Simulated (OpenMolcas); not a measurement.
**Rh⁴⁺ among point charges: CASSCF and CASPT2 levels and susceptibility**

How does a field of 4 point charges split the states of Rh⁴⁺, and what χT follows?

Method: state-averaged CASSCF and CASPT2, spin-orbit coupling by RASSI with atomic mean-field integrals. Code: OpenMolcas 26.06.

## (1) What is computed

| Quantity | Value |
| --- | --- |
| Species | Rh⁴⁺ (rhodium, Z = 45, 41 electrons) |
| Basis | ANO-RCC-VTZP [7s6p4d2f1g], 68 functions |
| Scalar Hamiltonian | DKH2, point nucleus |
| Inactive shells | 1s 2s 2p 3s 3p 3d 4s 4p |
| Active space | 5 electrons in 5 orbitals (4d) |
| Some configurations of this space | 4d⁵ |
| Orbitals | optimised for each spin and parity, averaged over all roots |

Outer shells as boxes (Hund's rule):

4d5
```
4d [↑ ][↑ ][↑ ][↑ ][↑ ]
```

The ion sits among 4 point charges of -2.5 e arranged as a tetrahedron (Td), 1.71 Å from the ion.

Each step is its own input file, run in one work folder so that later steps find the files of earlier ones. Labels, J, g values, rates, χT and fits are worked out afterwards by a script from the matrices that RASSI stores.

## (2) Basis and integrals

Input file a.inp:

```
&GATEWAY
Coord
1

Rh 0.0 0.0 0.0
Basis=ANO-RCC-VTZP
Group=NoSym
NoMove
AngMom=0.0 0.0 0.0
AMFI
XField
4 Angstrom 0
0.987269 0.987269 0.987269 -2.500000
0.987269 -0.987269 -0.987269 -2.500000
-0.987269 0.987269 -0.987269 -2.500000
-0.987269 -0.987269 0.987269 -2.500000
&SEWARD
```

The log of the run:

```text
Basis set label: RH.ANO-RCC...7S6P4D2F1G.

      Electronic valence basis set:
      ------------------
      Associated Effective Charge  45.000000 au
      Associated Actual Charge     45.000000 au
      Nuclear Model: Point charge

      Shell  nPrim  nBasis  Cartesian Spherical Contaminant
         s      21       7        X
         p      18       6        X
         d      13       4                 X
         f       6       2                 X
         g       4       1                 X
                  Relativistic Douglas-Kroll-Hess integrals:
                    - DKH order of Hamiltonian: 2
                    - DKH order of Properties : 0
                  Atomic mean-field integrals
```

## (3) CASSCF: sextets, 1 root

Input file a.inp:

```
&RASSCF
FileOrb=start.orb
Symmetry=1
Spin=6
nActEl=5 0 0
Inactive=18
Ras2=5
CIRoot=1 1 1
SDav=1
CIMx=300
Iter=120 100
PrWF=0.3
OrbListing=Nothing
MaxOrb=0
>>> COPY $Project.JobIph JOB001
```

start.orb holds the contracted functions of the basis, ordered by shell, or the orbitals of the step before.

The log of the run, shortened:

```text
[...]
      Number of active orbitals                  5
[...]
      Spin quantum number                      2.5
[...]
      Active orbitals                            5
[...]
      Number of CSFs                             1
      Number of root(s) required                 1
[...]
      Convergence after  9 iterations
[...]
      Natural orbitals and occupation numbers for root  1
      sym 1:   1.000000   1.000000   1.000000   1.000000   1.000000
::    RASSCF root number  1 Total energy:  -4789.41146685
```

## (4) Reference wave functions, quartets, 24 roots

Input file a.inp:

```
&RASSCF
FileOrb=start.orb
Symmetry=1
Spin=4
nActEl=5 0 0
Inactive=18
Ras2=5
CIRoot=24 24 1
SDav=24
CIMx=300
Iter=120 100
PrWF=0.3
OrbListing=Nothing
MaxOrb=0
>>> COPY $Project.JobIph JOB002
```

The log of the run, shortened:

```text
[...]
      Number of active orbitals                  5
[...]
      Spin quantum number                      1.5
[...]
      Active orbitals                            5
[...]
      Number of CSFs                            24
      Number of root(s) required                24
[...]
      Convergence after  7 iterations
[...]
      Natural orbitals and occupation numbers for root  1
      sym 1:   1.798412   0.204894   1.061213   0.985465   0.950016
      Natural orbitals and occupation numbers for root  2
      sym 1:   1.146649   0.858576   1.715403   0.292760   0.986612
      Natural orbitals and occupation numbers for root  3
      sym 1:   1.179217   0.325197   1.683173   0.823050   0.989364
::    RASSCF root number  1 Total energy:  -4789.28867634
::    RASSCF root number  2 Total energy:  -4789.28867634
::    RASSCF root number  3 Total energy:  -4789.28867634
[...]
::    RASSCF root number 21 Total energy:  -4789.18350688
::    RASSCF root number 22 Total energy:  -4789.17735392
::    RASSCF root number 23 Total energy:  -4789.17735392
::    RASSCF root number 24 Total energy:  -4789.17735392
```

## (5) CASSCF: doublets, 75 roots

Input file a.inp:

```
&RASSCF
FileOrb=start.orb
Symmetry=1
Spin=2
nActEl=5 0 0
Inactive=18
Ras2=5
CIRoot=75 75 1
SDav=75
CIMx=300
Iter=120 100
PrWF=0.3
OrbListing=Nothing
MaxOrb=0
>>> COPY $Project.JobIph JOB003
```

The log of the run, shortened:

```text
[...]
      Number of active orbitals                  5
[...]
      Spin quantum number                      0.5
[...]
      Active orbitals                            5
[...]
      Number of CSFs                            75
      Number of root(s) required                75
[...]
      Convergence after  7 iterations
[...]
      Natural orbitals and occupation numbers for root  1
      sym 1:   0.218944   0.232927   1.843626   1.756296   0.948207
      Natural orbitals and occupation numbers for root  2
      sym 1:   0.200467   0.213688   1.835428   0.970969   1.779448
      Natural orbitals and occupation numbers for root  3
      sym 1:   0.190354   0.201792   1.794906   1.828645   0.984303
::    RASSCF root number  1 Total energy:  -4789.23777958
::    RASSCF root number  2 Total energy:  -4789.23777958
::    RASSCF root number  3 Total energy:  -4789.23777958
[...]
::    RASSCF root number 27 Total energy:  -4789.17353632
::    RASSCF root number 28 Total energy:  -4789.17353632
::    RASSCF root number 29 Total energy:  -4789.17145735
::    RASSCF root number 30 Total energy:  -4789.17145735
```

## (6) RASSI: spin-orbit coupling between the states

Input file a.inp:

```
&RASSI
NrOfJobIphs=3 1 24 75
1
1 2 3 4 5 6 7 8 9 10 11 12 13 14 15 16 17 18 19 20 21 22 23 24
1 2 3 4 5 6 7 8 9 10 11 12 13 14 15 16 17 18 19 20 21 22 23 24 25 26 27
28 29 30 31 32 33 34 35 36 37 38 39 40 41 42 43 44 45 46 47 48 49 50 51
52 53 54 55 56 57 58 59 60 61 62 63 64 65 66 67 68 69 70 71 72 73 74 75
IphNames
JOB001
JOB002
JOB003
EJob
SpinOrbit
DIPRint=1.0
SOCoupling=1000.0
Subsets=2
Property=9
'ANGMOM' 1 'ANGMOM' 2 'ANGMOM' 3 'MLTPL  1' 1 'MLTPL  1' 2 'MLTPL  1' 3
'AMFI' 1 'AMFI' 2 'AMFI' 3
SOProperty=3
'ANGMOM' 1 'ANGMOM' 2 'ANGMOM' 3
```

The log of the run:

```text
SPIN-FREE ENERGIES:
  (Shifted by EMIN (a.u.) =      -4789.4114668475)

 SF State       Relative EMIN(au)   Rel lowest level(eV)    D:o, cm**(-1)      L_eff

     1             0.0000000000        0.0000000000              0.0000         0.0
     2             0.1227905088        3.3412999612          26949.4016         3.4
     3             0.1227905088        3.3412999612          26949.4016         3.4
     4             0.1227905088        3.3412999612          26949.4016         3.4
     5             0.1335053256        3.6328649808          29301.0321         3.9
     6             0.1335053256        3.6328649808          29301.0321         3.9
     7             0.1335053256        3.6328649808          29301.0321         3.9
     8             0.1358500139        3.6966672011          29815.6317         4.0
     9             0.1372613809        3.7350724515          30125.3910         4.0
    10             0.1372613809        3.7350724515          30125.3910         4.0
    11             0.1628188618        4.4305269358          35734.6097         2.1
    12             0.1628188618        4.4305269358          35734.6097         2.1
    13             0.1628188618        4.4305269358          35734.6097         2.1
    14             0.1681872269        4.5766075923          36912.8296         2.0
    15             0.1681872269        4.5766075923          36912.8296         2.0
    16             0.1723061581        4.6886894202          37816.8305         2.1
    17             0.1723061581        4.6886894202          37816.8305         2.1
    18             0.1723061581        4.6886894202          37816.8305         2.1
    26             0.1736872636        4.7262712160          38119.9482         5.2
    27             0.1736872636        4.7262712160          38119.9482         5.2
    28             0.1736872636        4.7262712160          38119.9482         5.2
    29             0.1838796608        5.0036204724          40356.9208         5.4
    30             0.1853005665        5.0422852857          40668.7735         5.7
    31             0.1853005665        5.0422852857          40668.7735         5.7
    32             0.1853005665        5.0422852857          40668.7735         5.7
    33             0.1897089287        5.1622429344          41636.2972         5.6
    34             0.1897089287        5.1622429344          41636.2972         5.6
    35             0.1897089287        5.1622429344          41636.2972         5.6
    36             0.1927713575        5.2455758667          42308.4226         5.8
    37             0.1927713575        5.2455758667          42308.4226         5.8
    38             0.1954644809        5.3188594881          42899.4949         5.9
    39             0.2087316620        5.6798778755          45811.3046         3.9
    40             0.2087316620        5.6798778755          45811.3046         3.9
    41             0.2087316620        5.6798778755          45811.3046         3.9
    42             0.2155630196        5.8657685869          47310.6143         3.2
    43             0.2155630196        5.8657685869          47310.6143         3.2
    44             0.2222538075        6.0478342018          48779.0725         3.6
    45             0.2222538075        6.0478342018          48779.0725         3.6
    46             0.2222538075        6.0478342018          48779.0725         3.6
    19             0.2266583920        6.1676890494          49745.7670         3.0
Eigenvalues of complex Hamiltonian:
   -----------------------------------
  (Shifted by EMIN (a.u.) =      -4789.4114668475)

 SO State       Relative EMIN(au)   Rel lowest level(eV)    D:o, cm**(-1)     J-value

     1            -0.0014790869        0.0000000000              0.0000         2.0
     2            -0.0014790869        0.0000000000              0.0000         2.0
     3            -0.0014785680        0.0000141193              0.1139         1.8
     4            -0.0014785680        0.0000141193              0.1139         2.0
     5            -0.0014785680        0.0000141193              0.1139         2.2
     6            -0.0014785680        0.0000141193              0.1139         1.8
     7             0.1197615161        3.2991248755          26609.2366         3.3
     8             0.1197615161        3.2991248756          26609.2366         3.4
     9             0.1197615161        3.2991248755          26609.2366         2.3
    10             0.1197615161        3.2991248755          26609.2366         2.2
    11             0.1206234172        3.3225784003          26798.4021         3.2
    12             0.1206234172        3.3225784003          26798.4021         3.2
    13             0.1207367723        3.3256629487          26823.2806         2.8
    14             0.1207367723        3.3256629487          26823.2806         2.8
    15             0.1212250961        3.3389509177          26930.4553         3.1
    16             0.1212250961        3.3389509177          26930.4553         3.1
    17             0.1212250961        3.3389509177          26930.4553         3.0
    18             0.1212250961        3.3389509177          26930.4553         3.0
    19             0.1309974728        3.6048708344          29075.2441         3.8
    20             0.1309974728        3.6048708344          29075.2441         3.8
    21             0.1311856621        3.6099917250          29116.5469         3.4
    22             0.1311856621        3.6099917250          29116.5469         3.6
    23             0.1311856621        3.6099917250          29116.5469         4.2
    24             0.1311856621        3.6099917250          29116.5469         4.4
    25             0.1321604967        3.6365183265          29330.4983         3.1
    26             0.1321604967        3.6365183265          29330.4983         3.1
    27             0.1321604967        3.6365183265          29330.4983         3.1
    28             0.1321604967        3.6365183265          29330.4983         3.1
    29             0.1326130339        3.6488324911          29429.8188         2.3
    30             0.1326130339        3.6488324911          29429.8188         2.3
    31             0.1341873920        3.6916729568          29775.3504         3.2
    32             0.1341873920        3.6916729569          29775.3504         3.9
    33             0.1341873920        3.6916729569          29775.3504         3.9
    34             0.1341873920        3.6916729568          29775.3504         3.2
    35             0.1356632708        3.7318336655          30099.2684         3.5
    36             0.1356632708        3.7318336655          30099.2684         3.5
    37             0.1359434215        3.7394569539          30160.7544         3.7
    38             0.1359434215        3.7394569539          30160.7544         3.7
    39             0.1361390402        3.7447800116          30203.6877         4.0
    40             0.1361390402        3.7447800115          30203.6877         3.3
    41             0.1361390402        3.7447800116          30203.6877         4.0
Weights of the five most important spin-orbit-free states for each spin-orbit state.

 SO State  Total energy (au)           Spin-free states, spin, and weights
 -------------------------------------------------------------------------------------------------------
    1        -0.001479       1 2.5  0.9903   16 1.5  0.0019   17 1.5  0.0019   18 1.5  0.0019    4 1.5  0.0013
    2        -0.001479       1 2.5  0.9903   18 1.5  0.0019   17 1.5  0.0019   16 1.5  0.0019    3 1.5  0.0013
    3        -0.001479       1 2.5  0.9903   18 1.5  0.0021   16 1.5  0.0020    4 1.5  0.0018   17 1.5  0.0017
    4        -0.001479       1 2.5  0.9903   17 1.5  0.0022   16 1.5  0.0018   18 1.5  0.0017    3 1.5  0.0014
    5        -0.001479       1 2.5  0.9903   16 1.5  0.0021   17 1.5  0.0019    2 1.5  0.0018   18 1.5  0.0017
    6        -0.001479       1 2.5  0.9903   18 1.5  0.0021   17 1.5  0.0019    3 1.5  0.0018   16 1.5  0.0018
    7         0.119762       4 1.5  0.4155    3 1.5  0.4100    2 1.5  0.1013   26 0.5  0.0073    5 1.5  0.0071
    8         0.119762       3 1.5  0.4423    4 1.5  0.4134    2 1.5  0.0710   26 0.5  0.0071    5 1.5  0.0066
    9         0.119762       2 1.5  0.5194    4 1.5  0.2129    3 1.5  0.1944   27 0.5  0.0083    7 1.5  0.0064
   10         0.119762       2 1.5  0.5439    4 1.5  0.1938    3 1.5  0.1890   27 0.5  0.0077    7 1.5  0.0061
   11         0.120623       2 1.5  0.3146    3 1.5  0.3146    4 1.5  0.3146   15 1.5  0.0069   14 1.5  0.0069
   12         0.120623       2 1.5  0.3146    3 1.5  0.3146    4 1.5  0.3146   15 1.5  0.0069   14 1.5  0.0069
```

Time for these steps: 48 s (1 thread, shared host).

Spin-free states, with their symmetry labels:

| state | degeneracy | E (cm-1) | free-ion L (%) |
| --- | --- | --- | --- |
| 6A1 | 1 | 0 | S (100) |
| 4T1 | 3 | 26949 | G (74) |
| 4T2 | 3 | 29301 | G (96) |
| 4A1 | 1 | 29816 | G (100) |
| 4E | 2 | 30125 | G (100) |
| 4T2 | 3 | 35735 | D (92) |
| 4E | 2 | 36913 | D (100) |
| 4T1 | 3 | 37817 | P (74) |
| 2T2 | 3 | 38120 | I (58) |
| 2A2 | 1 | 40357 | I (78) |
| 2T1 | 3 | 40669 | I (82) |
| 2T2 | 3 | 41636 | I (84) |
| 2E | 2 | 42308 | I (91) |
| 2A1 | 1 | 42899 | I (100) |
| 2T2 | 3 | 45811 | D (45) |
| 2E | 2 | 47311 | D (71) |
| 2T1 | 3 | 48779 | F (64) |
| 4A2 | 1 | 49746 | F (100) |
| 4T1 | 3 | 50031 | F (98) |
| 2T2 | 3 | 50484 | G (41) |
| 4T2 | 3 | 51382 | F (91) |
| 2A2 | 1 | 51508 | F (78) |
| 2T1 | 3 | 52220 | H (75) |
| 2E | 2 | 52676 | G (64) |

With spin-orbit coupling:

```json
{"E (cm-1)": "0.0", "Degeneracy": "2", "Label": "Γ7", "2S+1": "6", "g": "3.33 3.33 3.33"}
{"E (cm-1)": "0.1", "Degeneracy": "4", "Label": "Γ8", "2S+1": "6", "g": ""}
{"E (cm-1)": "26609", "Degeneracy": "4", "Label": "Γ8", "2S+1": "4", "g": ""}
{"E (cm-1)": "26798", "Degeneracy": "2", "Label": "Γ7", "2S+1": "4", "g": "2.51 2.51 2.51"}
{"E (cm-1)": "26823", "Degeneracy": "2", "Label": "Γ6", "2S+1": "4", "g": "2.74 2.74 2.74"}
{"E (cm-1)": "26930", "Degeneracy": "4", "Label": "Γ8", "2S+1": "4", "g": ""}
{"E (cm-1)": "29075", "Degeneracy": "2", "Label": "Γ6", "2S+1": "4", "g": "2.72 2.72 2.72"}
{"E (cm-1)": "29117", "Degeneracy": "4", "Label": "Γ8", "2S+1": "4", "g": ""}
{"E (cm-1)": "29330", "Degeneracy": "4", "Label": "Γ8", "2S+1": "4", "g": ""}
{"E (cm-1)": "29430", "Degeneracy": "2", "Label": "Γ7", "2S+1": "4", "g": "0.52 0.52 0.52"}
{"E (cm-1)": "29775", "Degeneracy": "4", "Label": "Γ8", "2S+1": "4", "g": ""}
{"E (cm-1)": "30099", "Degeneracy": "2", "Label": "Γ7", "2S+1": "4", "g": "0.64 0.64 0.64"}
{"E (cm-1)": "30161", "Degeneracy": "2", "Label": "Γ6", "2S+1": "4", "g": "2.66 2.66 2.66"}
{"E (cm-1)": "30204", "Degeneracy": "4", "Label": "Γ8", "2S+1": "4", "g": ""}
{"E (cm-1)": "34433", "Degeneracy": "2", "Label": "Γ7", "2S+1": "4", "g": "2.04 2.04 2.04"}
{"E (cm-1)": "34723", "Degeneracy": "4", "Label": "Γ8", "2S+1": "4", "g": ""}
{"E (cm-1)": "35156", "Degeneracy": "4", "Label": "Γ8", "2S+1": "4", "g": ""}
{"E (cm-1)": "35670", "Degeneracy": "2", "Label": "Γ7", "2S+1": "4", "g": "0.26 0.26 0.26"}
{"E (cm-1)": "35941", "Degeneracy": "2", "Label": "Γ6", "2S+1": "4", "g": "0.14 0.14 0.14"}
{"E (cm-1)": "36453", "Degeneracy": "4", "Label": "Γ8", "2S+1": "4", "g": ""}
{"E (cm-1)": "36993", "Degeneracy": "2", "Label": "Γ6", "2S+1": "4", "g": "2.93 2.93 2.93"}
{"E (cm-1)": "37640", "Degeneracy": "4", "Label": "Γ8", "2S+1": "2", "g": ""}
{"E (cm-1)": "38257", "Degeneracy": "2", "Label": "Γ6", "2S+1": "4", "g": "2.13 2.13 2.13"}
{"E (cm-1)": "38847", "Degeneracy": "2", "Label": "Γ7", "2S+1": "2", "g": "2.05 2.05 2.05"}
```

The table of states holds 24 of 43 computed; the rest, higher up, is left out. Principal g values are given for doublets only; a zero marks a field direction without first-order Zeeman splitting.

Powder χT (cm³ K/mol): 4.37 at 2 K, 4.37 at 5 K, 4.37 at 10 K, 4.37 at 20 K, 4.37 at 50 K, 4.37 at 100 K, 4.37 at 150 K, 4.37 at 200 K, 4.37 at 250 K, 4.37 at 300 K.

A ligand-field fit to the states below 45000 cm-1 gives 10Dq = -5359 cm-1, B = 980 cm-1 and C = 4023 cm-1 (C/B = 4.11), with a deviation of 80 cm-1.

Orbitals of the lowest block (energies include the constant potential of the surroundings):

| shell | space | energy (hartree) | mean occupation | ⟨r²⟩ (bohr²) |
| --- | --- | --- | --- | --- |
| 1s | inactive | -856.3980 | 2.000 | 0.00140 |
| 2s | inactive | -126.2989 | 2.000 | 0.0236 |
| 2p | inactive | -112.9064 | 6.000 | 0.0187 |
| 3s | inactive | -22.9986 | 2.000 | 0.172 |
| 3p | inactive | -18.4673 | 6.000 | 0.175 |
| 3d | inactive | -11.2016 | 10.000 | 0.162 |
| 4s | inactive | -2.5768 | 2.000 | 1.07 |
| 4p | inactive | -1.1589 | 6.000 | 1.27 |
| 4d | RAS2 |  | 5.000 | 2.05 |

[end of part 1 of 2]

Cost: of two timed runs behind this, the shorter took 48 s of wall time and the longer 51 s, on one thread (processor not recorded).
